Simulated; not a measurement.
# GaNH (quartet): PBE, r2SCAN, PBE0, B3LYP, r2SCANh, wB97X-V over vertical spin and charge gaps and displaced geometries, cc-pVDZ

Aim: run GaNH (quartet) with these functionals over vertical spin and charge gaps and displaced geometries, and hold them against the top wave-function level at the same points.

The runs use an electronic-structure code, Gaussian basis; cc-pVDZ, all electrons in the functionals.

Plan: PBE, r2SCAN, PBE0, B3LYP, r2SCANh, wB97X-V, at charge 0, quartet; charge 0, doublet; charge 0, sextet; charge 1, triplet; charge 1, quintet; displaced geometry v1; displaced geometry v2 (not every functional at every point).

24 further runs of the same task are left out: 6 for a known fault of the program, 6 that didn't finish, 12 set aside as unsound or not needed. Runs told in other sessions of the task aren't counted.

### 1 The system

The geometry is a PBE0/def2-TZVP stationary point (not a proven minimum). No spin-orbit coupling is included. The filled d shell of Ga may be among the frozen orbitals whatever the setting's name suggests.

3 atoms, charge 0, spin multiplicity 4.

Atoms are counted from 1 here; the program's logs count them from 0.

Bond lengths: N1–Ga2 1.985 Å, Ga2–H3 1.616 Å. Angles: N1–Ga2–H3 112.7°.

Geometry (Å):

```xyz
3
GaHN
N     0.00000    0.09390    1.66190
Ga    0.00000   -0.03918   -0.31880
H     0.00000    1.40560   -1.04172
```

No dispersion term is added; wB97X-V holds VV10 nonlocal correlation. B3LYP takes the VWN-RPA correlation.

The geometry shown and the zero of energy belong to the point charge 0, quartet. The yardstick, UCCSDT(Q), and other wave-function levels (R restricted, U unrestricted, valence and pair active spaces) come from earlier runs.

### 2 PBE, charge 0, quartet

Input file in.yaml:

```yaml
crystal:
  periodic: [false, false, false]
  atoms:
    - {symbol: N, position_ang: [0.000000, 0.093904, 1.661900]}
    - {symbol: Ga, position_ang: [0.000000, -0.039184, -0.318801]}
    - {symbol: H, position_ang: [0.000000, 1.405604, -1.041722]}
basis:
  gaussian: {orbitals: cc-pVDZ}
magnetization: {spin_polarized: true, initial_magnetization: 3}
hamiltonian: {xc: {name: PBE}}
output: {orbitals: {seedname: orbitals}}
```

The run is started by

```
$ dft run in.yaml --threads 1 --pin off --events-out ev --progress --plain --max-ram 2393MiB
```

Log, shortened:

```text
Functional definition: PBE
  name "PBE"
  cite "Perdew, Burke & Ernzerhof, Phys. Rev. Lett. 77, 3865 (1996) doi:10.1103/PhysRevLett.77.3865"
  parent pbe
[...]
502 factors; integrals over basis functions are off by at most 8.7e-4 eV
[...]
mean field -53868.89641297 eV, -1979.6454295273 hartree, gradient 2.5e-5 eV, S^2 3.756259; 5 other end points of the search recorded, 0 dependent functions left out
reference -53868.89644589 eV, -1979.6454307370 hartree; 21, 18 occupied and 25, 28 virtual orbitals, 502 factors
Total energy: -53868.89644589 eV, -1979.6454307370 hartree
```

It took 2 s on 1 thread of Arm Neoverse V2, shared host.

From the report: ⟨S²⟩ of the determinant 3.756 (pure quartet: 3.75).

### 3 PBE, charge 0, doublet

Edit in.yaml of step 2 so:

```diff
@@ -8,3 +8,3 @@
   gaussian: {orbitals: cc-pVDZ}
-magnetization: {spin_polarized: true, initial_magnetization: 3}
+magnetization: {spin_polarized: true, initial_magnetization: 1}
 hamiltonian: {xc: {name: PBE}}
```

The command is unchanged.

Log, shortened:

```text
Functional definition: PBE
  name "PBE"
  cite "Perdew, Burke & Ernzerhof, Phys. Rev. Lett. 77, 3865 (1996) doi:10.1103/PhysRevLett.77.3865"
  parent pbe
[...]
502 factors; integrals over basis functions are off by at most 8.7e-4 eV
[...]
mean field -53869.16721459 eV, -1979.6553813031 hartree, gradient 6.1e-6 eV, S^2 1.325131; 12 other end points of the search recorded, 0 dependent functions left out
reference -53869.16724698 eV, -1979.6553824934 hartree; 20, 19 occupied and 26, 27 virtual orbitals, 502 factors
Total energy: -53869.16724698 eV, -1979.6553824934 hartree
```

It took 7.5 s on 1 thread of Arm Neoverse V2, shared host.

From the report: ⟨S²⟩ of the determinant 1.325 (pure doublet: 0.75). The determinant of PBE (⟨S²⟩ 1.33) is far from a pure spin state, so its energy mixes those of several spin states; that is harmless only where they are near-degenerate.

From charge 0, quartet: -0.271 eV.

### 4 PBE, charge 0, sextet

Edit in.yaml of step 3 so:

```diff
@@ -8,3 +8,3 @@
   gaussian: {orbitals: cc-pVDZ}
-magnetization: {spin_polarized: true, initial_magnetization: 1}
+magnetization: {spin_polarized: true, initial_magnetization: 5}
 hamiltonian: {xc: {name: PBE}}
```

The command is unchanged.

Log, shortened:

```text
Functional definition: PBE
  name "PBE"
  cite "Perdew, Burke & Ernzerhof, Phys. Rev. Lett. 77, 3865 (1996) doi:10.1103/PhysRevLett.77.3865"
  parent pbe
[...]
502 factors; integrals over basis functions are off by at most 8.7e-4 eV
[...]
mean field -53865.00495842 eV, -1979.5024212102 hartree, gradient 7.1e-5 eV, S^2 8.756670; 0 other end points of the search recorded, 0 dependent functions left out
reference -53865.00499451 eV, -1979.5024225365 hartree; 22, 17 occupied and 24, 29 virtual orbitals, 502 factors
Total energy: -53865.00499451 eV, -1979.5024225365 hartree
```

Run time: 0.99 s. Hardware: 1 thread of Arm Neoverse V2, shared host.

From the report: ⟨S²⟩ of the determinant 8.757 (pure sextet: 8.75).

From charge 0, quartet: +3.891 eV.

### 5 PBE, charge 1, triplet

Edit in.yaml of step 4 so:

```diff
@@ -8,3 +8,4 @@
   gaussian: {orbitals: cc-pVDZ}
-magnetization: {spin_polarized: true, initial_magnetization: 5}
+total_charge: 1
+magnetization: {spin_polarized: true, initial_magnetization: 2}
 hamiltonian: {xc: {name: PBE}}
```

Launched as before.

Log, shortened:

```text
Functional definition: PBE
  name "PBE"
  cite "Perdew, Burke & Ernzerhof, Phys. Rev. Lett. 77, 3865 (1996) doi:10.1103/PhysRevLett.77.3865"
  parent pbe
[...]
502 factors; integrals over basis functions are off by at most 8.7e-4 eV
[...]
mean field -53860.80944311 eV, -1979.3482388665 hartree, gradient 3.9e-5 eV, S^2 2.088560; 2 other end points of the search recorded, 0 dependent functions left out
reference -53860.80947545 eV, -1979.3482400550 hartree; 20, 18 occupied and 26, 28 virtual orbitals, 502 factors
Total energy: -53860.80947545 eV, -1979.3482400550 hartree
```

Wall time 1.2 s (1 thread of Arm Neoverse V2, shared host).

From the report: ⟨S²⟩ of the determinant 2.089 (pure triplet: 2.00).

From charge 0, quartet: +8.087 eV.

### 6 PBE, charge 1, quintet

Edit in.yaml of step 5 so:

```diff
@@ -9,3 +9,3 @@
 total_charge: 1
-magnetization: {spin_polarized: true, initial_magnetization: 2}
+magnetization: {spin_polarized: true, initial_magnetization: 4}
 hamiltonian: {xc: {name: PBE}}
```

Launched as before.

Log, shortened:

```text
Functional definition: PBE
  name "PBE"
  cite "Perdew, Burke & Ernzerhof, Phys. Rev. Lett. 77, 3865 (1996) doi:10.1103/PhysRevLett.77.3865"
  parent pbe
[...]
502 factors; integrals over basis functions are off by at most 8.7e-4 eV
[...]
mean field -53859.10347292 eV, -1979.2855456183 hartree, gradient 5.1e-5 eV, S^2 6.008921; 0 other end points of the search recorded, 0 dependent functions left out
reference -53859.10350642 eV, -1979.2855468493 hartree; 21, 17 occupied and 25, 29 virtual orbitals, 502 factors
Total energy: -53859.10350642 eV, -1979.2855468493 hartree
```

Wall time 0.99 s (1 thread of Arm Neoverse V2, shared host).

From the report: ⟨S²⟩ of the determinant 6.009 (pure quintet: 6.00).

From charge 0, quartet: +9.793 eV.

### 7 PBE, displaced geometry v1

Input file in.yaml:

```yaml
crystal:
  periodic: [false, false, false]
  atoms:
    - {symbol: N, position_ang: [0.000125, 0.106673, 1.671717]}
    - {symbol: Ga, position_ang: [-0.000708, -0.042558, -0.320137]}
    - {symbol: H, position_ang: [0.047256, 1.461540, -1.085672]}
basis:
  gaussian: {orbitals: cc-pVDZ}
magnetization: {spin_polarized: true, initial_magnetization: 3}
hamiltonian: {xc: {name: PBE}}
output: {orbitals: {seedname: orbitals}}
```

Launched as before.

Log, shortened:

```text
Functional definition: PBE
  name "PBE"
  cite "Perdew, Burke & Ernzerhof, Phys. Rev. Lett. 77, 3865 (1996) doi:10.1103/PhysRevLett.77.3865"
  parent pbe
[...]
502 factors; integrals over basis functions are off by at most 9.6e-4 eV
[...]
mean field -53868.89790983 eV, -1979.6454845357 hartree, gradient 2.7e-5 eV, S^2 3.756699; 6 other end points of the search recorded, 0 dependent functions left out
reference -53868.89794246 eV, -1979.6454857350 hartree; 21, 18 occupied and 25, 28 virtual orbitals, 502 factors
Total energy: -53868.89794246 eV, -1979.6454857350 hartree
```

It took 2.4 s on 1 thread of Arm Neoverse V2, shared host.

From the report: ⟨S²⟩ of the determinant 3.757 (pure quartet: 3.75).

From charge 0, quartet: -0.001 eV.

### 8 PBE, displaced geometry v2

Input file in.yaml:

```yaml
crystal:
  periodic: [false, false, false]
  atoms:
    - {symbol: N, position_ang: [0.136710, 0.087300, 1.652320]}
    - {symbol: Ga, position_ang: [-0.028164, -0.037414, -0.316787]}
    - {symbol: H, position_ang: [0.048456, 1.374950, -1.047888]}
basis:
  gaussian: {orbitals: cc-pVDZ}
magnetization: {spin_polarized: true, initial_magnetization: 3}
hamiltonian: {xc: {name: PBE}}
output: {orbitals: {seedname: orbitals}}
```

The command is unchanged.

Log, shortened:

```text
Functional definition: PBE
  name "PBE"
  cite "Perdew, Burke & Ernzerhof, Phys. Rev. Lett. 77, 3865 (1996) doi:10.1103/PhysRevLett.77.3865"
  parent pbe
[...]
502 factors; integrals over basis functions are off by at most 8.5e-4 eV
[...]
mean field -53868.88246874 eV, -1979.6449170863 hartree, gradient 5.0e-5 eV, S^2 3.756096; 5 other end points of the search recorded, 0 dependent functions left out
reference -53868.88250178 eV, -1979.6449183004 hartree; 21, 18 occupied and 25, 28 virtual orbitals, 502 factors
Total energy: -53868.88250178 eV, -1979.6449183004 hartree
```

Run time: 2 s. Hardware: 1 thread of Arm Neoverse V2, shared host.

From the report: ⟨S²⟩ of the determinant 3.756 (pure quartet: 3.75).

From charge 0, quartet: +0.014 eV.

### 9 r2SCAN, charge 0, quartet

Input file in.yaml:

```yaml
crystal:
  periodic: [false, false, false]
  atoms:
    - {symbol: N, position_ang: [0.000000, 0.093904, 1.661900]}
    - {symbol: Ga, position_ang: [0.000000, -0.039184, -0.318801]}
    - {symbol: H, position_ang: [0.000000, 1.405604, -1.041722]}
basis:
  gaussian: {orbitals: cc-pVDZ}
magnetization: {spin_polarized: true, initial_magnetization: 3}
hamiltonian: {xc: {name: r2SCAN}}
```

Launched as before.

Log, shortened:

```text
Functional definition: r2SCAN
  name "r2SCAN"
  cite "Furness, Kaplan, Ning, Perdew & Sun, J. Phys. Chem. Lett. 11, 8208 (2020) doi:10.1021/acs.jpclett.0c02405"
  cite "Furness, Kaplan, Ning, Perdew & Sun, J. Phys. Chem. Lett. 11, 9248 (2020) doi:10.1021/acs.jpclett.0c03077"
  parent r2scan
[...]
502 factors; integrals over basis functions are off by at most 8.7e-4 eV
[...]
mean field -53877.62304984 eV, -1979.9661275172 hartree, gradient 1.9e-5 eV, S^2 3.765511; 1 other end points of the search recorded, 0 dependent functions left out
reference -53877.62306240 eV, -1979.9661279786 hartree; 21, 18 occupied and 25, 28 virtual orbitals, 502 factors
Total energy: -53877.62306240 eV, -1979.9661279786 hartree
```

It took 2.7 s on 1 thread of Arm Neoverse V2, shared host.

From the report: ⟨S²⟩ of the determinant 3.766 (pure quartet: 3.75).

### 10 r2SCAN, charge 0, doublet

Edit in.yaml of step 9 so:

```diff
@@ -8,3 +8,3 @@
   gaussian: {orbitals: cc-pVDZ}
-magnetization: {spin_polarized: true, initial_magnetization: 3}
+magnetization: {spin_polarized: true, initial_magnetization: 1}
 hamiltonian: {xc: {name: r2SCAN}}
```

Launched as before.

Log, shortened:

```text
Functional definition: r2SCAN
  name "r2SCAN"
  cite "Furness, Kaplan, Ning, Perdew & Sun, J. Phys. Chem. Lett. 11, 8208 (2020) doi:10.1021/acs.jpclett.0c02405"
  cite "Furness, Kaplan, Ning, Perdew & Sun, J. Phys. Chem. Lett. 11, 9248 (2020) doi:10.1021/acs.jpclett.0c03077"
  parent r2scan
[...]
502 factors; integrals over basis functions are off by at most 8.7e-4 eV
[...]
mean field -53877.75278424 eV, -1979.9708951682 hartree, gradient 1.4e-5 eV, S^2 1.502993; 10 other end points of the search recorded, 0 dependent functions left out
reference -53877.75279696 eV, -1979.9708956358 hartree; 20, 19 occupied and 26, 27 virtual orbitals, 502 factors
Total energy: -53877.75279696 eV, -1979.9708956358 hartree
```

Run time: 21 s. Hardware: 1 thread of Arm Neoverse V2, shared host.

From the report: ⟨S²⟩ of the determinant 1.503 (pure doublet: 0.75). The determinant of r2SCAN (⟨S²⟩ 1.50) is far from a pure spin state, so its energy mixes those of several spin states; that is harmless only where they are near-degenerate.

From charge 0, quartet: -0.130 eV.

### 11 r2SCAN, charge 0, sextet

Edit in.yaml of step 10 so:

```diff
@@ -8,3 +8,3 @@
   gaussian: {orbitals: cc-pVDZ}
-magnetization: {spin_polarized: true, initial_magnetization: 1}
+magnetization: {spin_polarized: true, initial_magnetization: 5}
 hamiltonian: {xc: {name: r2SCAN}}
```

Launched as before.

Log, shortened:

```text
Functional definition: r2SCAN
  name "r2SCAN"
  cite "Furness, Kaplan, Ning, Perdew & Sun, J. Phys. Chem. Lett. 11, 8208 (2020) doi:10.1021/acs.jpclett.0c02405"
  cite "Furness, Kaplan, Ning, Perdew & Sun, J. Phys. Chem. Lett. 11, 9248 (2020) doi:10.1021/acs.jpclett.0c03077"
  parent r2scan
[...]
502 factors; integrals over basis functions are off by at most 8.7e-4 eV
[...]
mean field -53873.99241707 eV, -1979.8327042239 hartree, gradient 2.4e-5 eV, S^2 8.764530; 0 other end points of the search recorded, 0 dependent functions left out
reference -53873.99242996 eV, -1979.8327046975 hartree; 22, 17 occupied and 24, 29 virtual orbitals, 502 factors
Total energy: -53873.99242996 eV, -1979.8327046975 hartree
```

It took 2.8 s on 1 thread of Arm Neoverse V2, shared host.

From the report: ⟨S²⟩ of the determinant 8.765 (pure sextet: 8.75).

From charge 0, quartet: +3.631 eV.

### 12 r2SCAN, charge 1, triplet

Edit in.yaml of step 11 so:

```diff
@@ -8,3 +8,4 @@
   gaussian: {orbitals: cc-pVDZ}
-magnetization: {spin_polarized: true, initial_magnetization: 5}
+total_charge: 1
+magnetization: {spin_polarized: true, initial_magnetization: 2}
 hamiltonian: {xc: {name: r2SCAN}}
```

Same command.

Log, shortened:

```text
Functional definition: r2SCAN
  name "r2SCAN"
  cite "Furness, Kaplan, Ning, Perdew & Sun, J. Phys. Chem. Lett. 11, 8208 (2020) doi:10.1021/acs.jpclett.0c02405"
  cite "Furness, Kaplan, Ning, Perdew & Sun, J. Phys. Chem. Lett. 11, 9248 (2020) doi:10.1021/acs.jpclett.0c03077"
  parent r2scan
[...]
502 factors; integrals over basis functions are off by at most 8.7e-4 eV
[...]
mean field -53869.35663088 eV, -1979.6623422234 hartree, gradient 4.2e-5 eV, S^2 2.251451; 0 other end points of the search recorded, 0 dependent functions left out
reference -53869.35664318 eV, -1979.6623426756 hartree; 20, 18 occupied and 26, 28 virtual orbitals, 502 factors
Total energy: -53869.35664318 eV, -1979.6623426756 hartree
```

It took 2.5 s on 1 thread of Arm Neoverse V2, shared host.

From the report: ⟨S²⟩ of the determinant 2.251 (pure triplet: 2.00).

From charge 0, quartet: +8.266 eV.

### 13 r2SCAN, charge 1, quintet

Edit in.yaml of step 12 so:

```diff
@@ -9,3 +9,3 @@
 total_charge: 1
-magnetization: {spin_polarized: true, initial_magnetization: 2}
+magnetization: {spin_polarized: true, initial_magnetization: 4}
 hamiltonian: {xc: {name: r2SCAN}}
```

Same command.

Log, shortened:

```text
Functional definition: r2SCAN
  name "r2SCAN"
  cite "Furness, Kaplan, Ning, Perdew & Sun, J. Phys. Chem. Lett. 11, 8208 (2020) doi:10.1021/acs.jpclett.0c02405"
  cite "Furness, Kaplan, Ning, Perdew & Sun, J. Phys. Chem. Lett. 11, 9248 (2020) doi:10.1021/acs.jpclett.0c03077"
  parent r2scan
[...]
502 factors; integrals over basis functions are off by at most 8.7e-4 eV
[...]
mean field -53867.97577258 eV, -1979.6115966171 hartree, gradient 1.6e-5 eV, S^2 6.020256; 0 other end points of the search recorded, 0 dependent functions left out
reference -53867.97578437 eV, -1979.6115970502 hartree; 21, 17 occupied and 25, 29 virtual orbitals, 502 factors
Total energy: -53867.97578437 eV, -1979.6115970502 hartree
```

Wall time 2.6 s (1 thread of Arm Neoverse V2, shared host).

From the report: ⟨S²⟩ of the determinant 6.020 (pure quintet: 6.00).

From charge 0, quartet: +9.647 eV.

### 14 r2SCAN, displaced geometry v1

Input file in.yaml:

```yaml
crystal:
  periodic: [false, false, false]
  atoms:
    - {symbol: N, position_ang: [0.000125, 0.106673, 1.671717]}
    - {symbol: Ga, position_ang: [-0.000708, -0.042558, -0.320137]}
    - {symbol: H, position_ang: [0.047256, 1.461540, -1.085672]}
basis:
  gaussian: {orbitals: cc-pVDZ}
magnetization: {spin_polarized: true, initial_magnetization: 3}
hamiltonian: {xc: {name: r2SCAN}}
```

The command is unchanged.

Log, shortened:

```text
Functional definition: r2SCAN
  name "r2SCAN"
  cite "Furness, Kaplan, Ning, Perdew & Sun, J. Phys. Chem. Lett. 11, 8208 (2020) doi:10.1021/acs.jpclett.0c02405"
  cite "Furness, Kaplan, Ning, Perdew & Sun, J. Phys. Chem. Lett. 11, 9248 (2020) doi:10.1021/acs.jpclett.0c03077"
  parent r2scan
[...]
502 factors; integrals over basis functions are off by at most 9.6e-4 eV
[...]
mean field -53877.60286614 eV, -1979.9653857798 hartree, gradient 1.6e-5 eV, S^2 3.766885; 1 other end points of the search recorded, 0 dependent functions left out
reference -53877.60287858 eV, -1979.9653862369 hartree; 21, 18 occupied and 25, 28 virtual orbitals, 502 factors
Total energy: -53877.60287858 eV, -1979.9653862369 hartree
```

Run time: 2.6 s. Hardware: 1 thread of Arm Neoverse V2, shared host.

From the report: ⟨S²⟩ of the determinant 3.767 (pure quartet: 3.75).

From charge 0, quartet: +0.020 eV.

(Part 1 of 3 ends here.)
